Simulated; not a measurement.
**CH5F2NOSn: a spread of methods and bases**

Aim: run CH5F2NOSn under a spread of inputs, and see what each costs and gives.

The runs use an electronic-structure code, Gaussian basis; the settings change from run to run.

**1. The geometry**

The geometry comes from an earlier relaxation with PBE0-D4 in a triple-zeta def2 set; it is a stationary point, not always the lowest conformer. Sn takes a core potential in def2 sets; no spin-orbit term is included.

SMILES `C[O][Sn]([NH2])([F])[F]`, 11 atoms, charge 0, spin multiplicity 1.

Atoms are counted from 1 here; the program's logs count them from 0.

Bond lengths: C1–O2 1.418 Å, C1–H7 1.095 Å, C1–H8 1.092 Å, C1–H9 1.095 Å, O2–Sn3 1.925 Å, Sn3–N4 1.984 Å, Sn3–F5 1.903 Å, Sn3–F6 1.912 Å, N4–H10 1.012 Å, N4–H11 1.013 Å. Angles: O2–C1–H7 111.6°, O2–C1–H8 107.1°, O2–C1–H9 112.2°, H7–C1–H8 108.4°, H7–C1–H9 108.8°, H8–C1–H9 108.5°, C1–O2–Sn3 121.0°, O2–Sn3–N4 112.2°, O2–Sn3–F5 110.8°, O2–Sn3–F6 106.0°, N4–Sn3–F5 107.9°, N4–Sn3–F6 116.3°, F5–Sn3–F6 103.4°, Sn3–N4–H10 113.3°, Sn3–N4–H11 112.2°, H10–N4–H11 108.6°.

**2. SPW92/def2-mTZVP**

Options: charge +1, multiplicity 2, atoms shaken by 0.15 Å.

in.yaml

```yaml
crystal:
  periodic: [false, false, false]
  atoms:
    - {symbol: C, position_ang: [0.525850, -0.921756, 1.903243]}
    - {symbol: O, position_ang: [0.993996, -0.835154, 0.545216]}
    - {symbol: Sn, position_ang: [-0.307123, 0.570398, -0.641836]}
    - {symbol: N, position_ang: [-0.232953, 0.048355, -2.541283]}
    - {symbol: F, position_ang: [0.895063, 2.231978, -0.668221]}
    - {symbol: F, position_ang: [-1.736190, 1.002895, -0.150882]}
    - {symbol: H, position_ang: [1.123007, -0.184635, 2.555679]}
    - {symbol: H, position_ang: [0.861531, -2.013485, 2.287940]}
    - {symbol: H, position_ang: [-0.663238, -0.814993, 2.259733]}
    - {symbol: H, position_ang: [-0.667926, -0.277177, -2.824089]}
    - {symbol: H, position_ang: [-0.321948, 1.253390, -3.198864]}
basis:
  gaussian: {orbitals: def2-mTZVP}
total_charge: 1
magnetization: {spin_polarized: true, initial_magnetization: 1}
hamiltonian: {xc: {name: SPW92}}
output: {forces: true}
```

The run is started by

```console
dft run in.yaml --threads 2 --pin off --events-out ev --progress --plain --max-ram 32768MiB --backend cpu
```

Output (excerpt; [...] marks lines left out):

```text
Functional definition: SPW92
  name "SPW92"
  cite "Dirac, Proc. Camb. Phil. Soc. 26, 376 (1930) doi:10.1017/S0305004100016108"
  cite "Slater, Phys. Rev. 81, 385 (1951) doi:10.1103/PhysRev.81.385"
  cite "Perdew & Wang, Phys. Rev. B 45, 13244 (1992) doi:10.1103/PhysRevB.45.13244"
[...]
1357 factors; their error is unknown
[...]
mean field -15820.39207658 eV, -581.3886853675 hartree, gradient 1.3e-5 eV, S^2 0.753461; 4 other end points of the search recorded, 0 dependent functions left out
[...]
reference -15820.39212043 eV, -581.3886869788 hartree; 33, 32 occupied and 118, 119 virtual orbitals, 1357 factors
Total energy: -15820.39212043 eV, -581.3886869788 hartree
Atom 0 at     0.525850    -0.921756     1.903243 Å, force    -0.624209    -1.837194     0.612281 eV/Å
Atom 1 at     0.993996    -0.835154     0.545216 Å, force    -2.763275     1.427975     1.407241 eV/Å
Atom 2 at    -0.307123     0.570398    -0.641836 Å, force    21.509750    -4.206429    -5.819883 eV/Å
Atom 3 at    -0.232953     0.048355    -2.541283 Å, force    55.676576    47.364202    33.577393 eV/Å
Atom 4 at     0.895063     2.231978    -0.668221 Å, force    -1.553069    -2.194008     0.178847 eV/Å
Atom 5 at    -1.736190     1.002895    -0.150882 Å, force   -18.678973     5.395282     6.991317 eV/Å
Atom 6 at     1.123007    -0.184635     2.555679 Å, force    -0.225190    -0.550941    -0.505812 eV/Å
Atom 7 at     0.861531    -2.013485     2.287940 Å, force    -0.292877     2.007477    -0.626045 eV/Å
Atom 8 at    -0.663238    -0.814993     2.259733 Å, force     2.584250     0.123438    -1.501983 eV/Å
Atom 9 at    -0.667926    -0.277177    -2.824089 Å, force   -56.319656   -43.152266   -36.624162 eV/Å
Atom 10 at    -0.321948     1.253390    -3.198864 Å, force     0.686673    -4.377536     2.310806 eV/Å
Dipole moment:    -0.372092    -0.799429     0.316403 e Å
```

Wall time 9.1 s (2 threads, shared host).

Largest force 80.441 eV/Å, ⟨S²⟩ 0.753.

**3. SVWN5/def2-SVPD**

in.yaml

```yaml
crystal:
  periodic: [false, false, false]
  atoms:
    - {symbol: C, position_ang: [0.464220, -0.869339, 1.884780]}
    - {symbol: O, position_ang: [0.582607, -0.864945, 0.471629]}
    - {symbol: Sn, position_ang: [-0.152572, 0.569624, -0.580930]}
    - {symbol: N, position_ang: [-0.088146, 0.181545, -2.525385]}
    - {symbol: F, position_ang: [0.800736, 2.188081, -0.276792]}
    - {symbol: F, position_ang: [-1.880691, 0.929097, 0.154445]}
    - {symbol: H, position_ang: [1.074938, -0.084733, 2.343396]}
    - {symbol: H, position_ang: [0.826908, -1.838016, 2.235082]}
    - {symbol: H, position_ang: [-0.572646, -0.747260, 2.213854]}
    - {symbol: H, position_ang: [-0.746107, -0.531603, -2.813739]}
    - {symbol: H, position_ang: [-0.243746, 1.010548, -3.085739]}
basis:
  gaussian: {orbitals: def2-SVPD}
hamiltonian: {xc: {name: SVWN5}}
output: {forces: true}
```

Same command.

Output (excerpt; [...] marks lines left out):

```text
Functional definition: SVWN5
  name "SVWN5"
  cite "Dirac, Proc. Camb. Phil. Soc. 26, 376 (1930) doi:10.1017/S0305004100016108"
  cite "Slater, Phys. Rev. 81, 385 (1951) doi:10.1103/PhysRev.81.385"
  cite "Vosko, Wilk & Nusair, Can. J. Phys. 58, 1200 (1980) doi:10.1139/p80-159"
[...]
1572 factors; their error is unknown
[...]
mean field -15835.07837599 eV, -581.9283969159 hartree, gradient 1.9e-5 eV, S^2 0.000000; 0 other end points of the search recorded, 0 dependent functions left out
[...]
reference -15835.07842477 eV, -581.9283987086 hartree; 33, 33 occupied and 148, 148 virtual orbitals, 1572 factors
Total energy: -15835.07842477 eV, -581.9283987086 hartree
Atom 0 at     0.464220    -0.869339     1.884780 Å, force     0.026224     0.095795    -0.820357 eV/Å
Atom 1 at     0.582607    -0.864945     0.471629 Å, force     0.238844    -0.502410     0.544833 eV/Å
Atom 2 at    -0.152572     0.569624    -0.580930 Å, force     0.079340    -0.351085    -0.553435 eV/Å
Atom 3 at    -0.088146     0.181545    -2.525385 Å, force     0.452991    -0.094405     0.276491 eV/Å
Atom 4 at     0.800736     2.188081    -0.276792 Å, force     0.402220     0.703887     0.125944 eV/Å
Atom 5 at    -1.880691     0.929097     0.154445 Å, force    -0.724553     0.150727     0.361009 eV/Å
Atom 6 at     1.074938    -0.084733     2.343396 Å, force     0.326308     0.406899     0.243842 eV/Å
Atom 7 at     0.826908    -1.838016     2.235082 Å, force     0.192820    -0.519189     0.166477 eV/Å
Atom 8 at    -0.572646    -0.747260     2.213854 Å, force    -0.561722     0.063243     0.171307 eV/Å
Atom 9 at    -0.746107    -0.531603    -2.813739 Å, force    -0.399718    -0.532942    -0.160374 eV/Å
Atom 10 at    -0.243746     1.010548    -3.085739 Å, force    -0.032755     0.579479    -0.355739 eV/Å
Dipole moment:    -0.111127    -0.333357    -0.273468 e Å
```

Run time: 3 s. Hardware: 2 threads, shared host.

Largest force 0.826 eV/Å, dipole 2.14 D.

**4. SVWN5/def2-TZVP**

Set apart from the defaults: atoms shaken by 0.15 Å, high accuracy, the search for lower states set to full.

in.yaml

```yaml
crystal:
  periodic: [false, false, false]
  atoms:
    - {symbol: C, position_ang: [0.346599, -0.948945, 2.085852]}
    - {symbol: O, position_ang: [0.824274, -0.852149, 0.279171]}
    - {symbol: Sn, position_ang: [-0.284565, 0.590592, -0.437967]}
    - {symbol: N, position_ang: [0.183974, 0.029999, -2.606551]}
    - {symbol: F, position_ang: [0.581948, 1.994063, -0.527170]}
    - {symbol: F, position_ang: [-1.959970, 1.013280, 0.196105]}
    - {symbol: H, position_ang: [1.159950, -0.024830, 2.089566]}
    - {symbol: H, position_ang: [0.639080, -1.789255, 2.257881]}
    - {symbol: H, position_ang: [-0.456919, -1.014320, 2.358347]}
    - {symbol: H, position_ang: [-0.893534, -0.232218, -2.850222]}
    - {symbol: H, position_ang: [-0.240323, 0.895461, -3.201352]}
basis:
  gaussian: {orbitals: def2-TZVP}
hamiltonian: {xc: {name: SVWN5}}
accuracy: high
scf: {lower_state_search: full}
```

The command is unchanged.

Output:

```text
Functional definition: SVWN5
  name "SVWN5"
  cite "Dirac, Proc. Camb. Phil. Soc. 26, 376 (1930) doi:10.1017/S0305004100016108"
  cite "Slater, Phys. Rev. 81, 385 (1951) doi:10.1103/PhysRev.81.385"
  cite "Vosko, Wilk & Nusair, Can. J. Phys. 58, 1200 (1980) doi:10.1139/p80-159"
  exchange = slater_x
  correlation = vwn5_c
4381 factors; integrals over basis functions are off by at most 2.6e-8 eV
mean field evaluation 1: about -15817.6905 eV, gradient 1.1e2 eV
mean field evaluation 2: about -15817.6863 eV, gradient 1.1e2 eV
mean field evaluation 4: about -15831.1502 eV, gradient 6.0e1 eV
mean field evaluation 8: about -15839.2289 eV, gradient 2.8e0 eV
mean field evaluation 16: about -15839.2427 eV, gradient 7.7e-4 eV
mean field evaluation 32: about -15787.2412 eV, gradient 1.0e2 eV
mean field -15839.24265121 eV, -582.0814312076 hartree, gradient 6.3e-8 eV, S^2 0.000000; 0 other end points of the search recorded, 0 dependent functions left out
reference -15839.24265658 eV, -582.0814314050 hartree; 33, 33 occupied and 202, 202 virtual orbitals, 4381 factors
Total energy: -15839.24265658 eV, -582.0814314050 hartree
```

It took 22 s on 2 threads, shared host; peak memory 1.5 GiB.

**5. wB97X/ANO-RCC-VTZP**

Set apart from the defaults: relativity set to none.

in.yaml

```yaml
crystal:
  periodic: [false, false, false]
  atoms:
    - {symbol: C, position_ang: [0.464220, -0.869339, 1.884780]}
    - {symbol: O, position_ang: [0.582607, -0.864945, 0.471629]}
    - {symbol: Sn, position_ang: [-0.152572, 0.569624, -0.580930]}
    - {symbol: N, position_ang: [-0.088146, 0.181545, -2.525385]}
    - {symbol: F, position_ang: [0.800736, 2.188081, -0.276792]}
    - {symbol: F, position_ang: [-1.880691, 0.929097, 0.154445]}
    - {symbol: H, position_ang: [1.074938, -0.084733, 2.343396]}
    - {symbol: H, position_ang: [0.826908, -1.838016, 2.235082]}
    - {symbol: H, position_ang: [-0.572646, -0.747260, 2.213854]}
    - {symbol: H, position_ang: [-0.746107, -0.531603, -2.813739]}
    - {symbol: H, position_ang: [-0.243746, 1.010548, -3.085739]}
basis:
  gaussian: {orbitals: ANO-RCC-VTZP}
hamiltonian: {xc: {name: wB97X}, pseudopotentials: {relativity: none}}
```

The command is unchanged.

Output (excerpt; [...] marks lines left out):

```text
Functional definition: wB97X
  name "wB97X"
  cite "Chai & Head-Gordon, J. Chem. Phys. 128, 084106 (2008) doi:10.1063/1.2834918"
  cite "Becke, J. Chem. Phys. 107, 8554 (1997) doi:10.1063/1.475007"
[...]
  # The coefficients of nought are those of the uniform gas.
[...]
      + exact_x_lr(omega)
[...]
      + integral(e_c_pw_opposite_spin*poly(b97_u_opposite, 1, cos1, cos2, cos3, cos4))
2125 factors; their error is unknown
445 factors; integrals over basis functions are off by at most 1.5e-5 eV
[...]
mean field -169425.96732122 eV, -6226.2894580093 hartree, gradient 1.8e-5 eV, S^2 0.000000; 0 other end points of the search recorded, 0 dependent functions left out
reference -169425.96721711 eV, -6226.2894541837 hartree; 47, 47 occupied and 241, 241 virtual orbitals, 2125 factors
WARN: the results are in doubt because the basis set is contracted for relativity, which is off
Total energy: -169425.96721711 eV, -6226.2894541837 hartree
In doubt: the basis set is contracted for relativity, which is off
```

Run time: 43 s. Hardware: 2 threads, shared host; peak memory 1.4 GiB.

**6. SPW92/STO-3G**

Options: charge +1, multiplicity 2, restricted open-shell orbitals, coordinates scaled by 0.96, high accuracy.

in.yaml

```yaml
crystal:
  periodic: [false, false, false]
  atoms:
    - {symbol: C, position_ang: [0.445651, -0.834566, 1.809389]}
    - {symbol: O, position_ang: [0.559302, -0.830347, 0.452764]}
    - {symbol: Sn, position_ang: [-0.146469, 0.546839, -0.557693]}
    - {symbol: N, position_ang: [-0.084620, 0.174283, -2.424370]}
    - {symbol: F, position_ang: [0.768707, 2.100558, -0.265720]}
    - {symbol: F, position_ang: [-1.805463, 0.891933, 0.148267]}
    - {symbol: H, position_ang: [1.031941, -0.081343, 2.249660]}
    - {symbol: H, position_ang: [0.793831, -1.764496, 2.145679]}
    - {symbol: H, position_ang: [-0.549740, -0.717370, 2.125299]}
    - {symbol: H, position_ang: [-0.716263, -0.510339, -2.701189]}
    - {symbol: H, position_ang: [-0.233996, 0.970126, -2.962310]}
basis:
  gaussian: {orbitals: STO-3G}
total_charge: 1
magnetization: {spin_polarized: false, initial_magnetization: 1}
hamiltonian: {xc: {name: SPW92}}
accuracy: high
```

Launched as before.

Output (excerpt; [...] marks lines left out):

```text
Functional definition: SPW92
  name "SPW92"
  cite "Dirac, Proc. Camb. Phil. Soc. 26, 376 (1930) doi:10.1017/S0305004100016108"
  cite "Slater, Phys. Rev. 81, 385 (1951) doi:10.1103/PhysRev.81.385"
  cite "Perdew & Wang, Phys. Rev. B 45, 13244 (1992) doi:10.1103/PhysRevB.45.13244"
[...]
1216 factors; integrals over basis functions are off by at most 5.0e-9 eV
[...]
mean field -172037.44995087 eV, -6322.2596745226 hartree, gradient 1.5e-8 eV, S^2 0.750000; 12 other end points of the search recorded, 0 dependent functions left out
reference -172037.44995339 eV, -6322.2596746152 hartree; 47, 46 occupied and 10, 11 virtual orbitals, 1216 factors
Total energy: -172037.44995339 eV, -6322.2596746152 hartree
```

It took 18 s on 2 threads, shared host.

(Continued in part 2 of 2.)
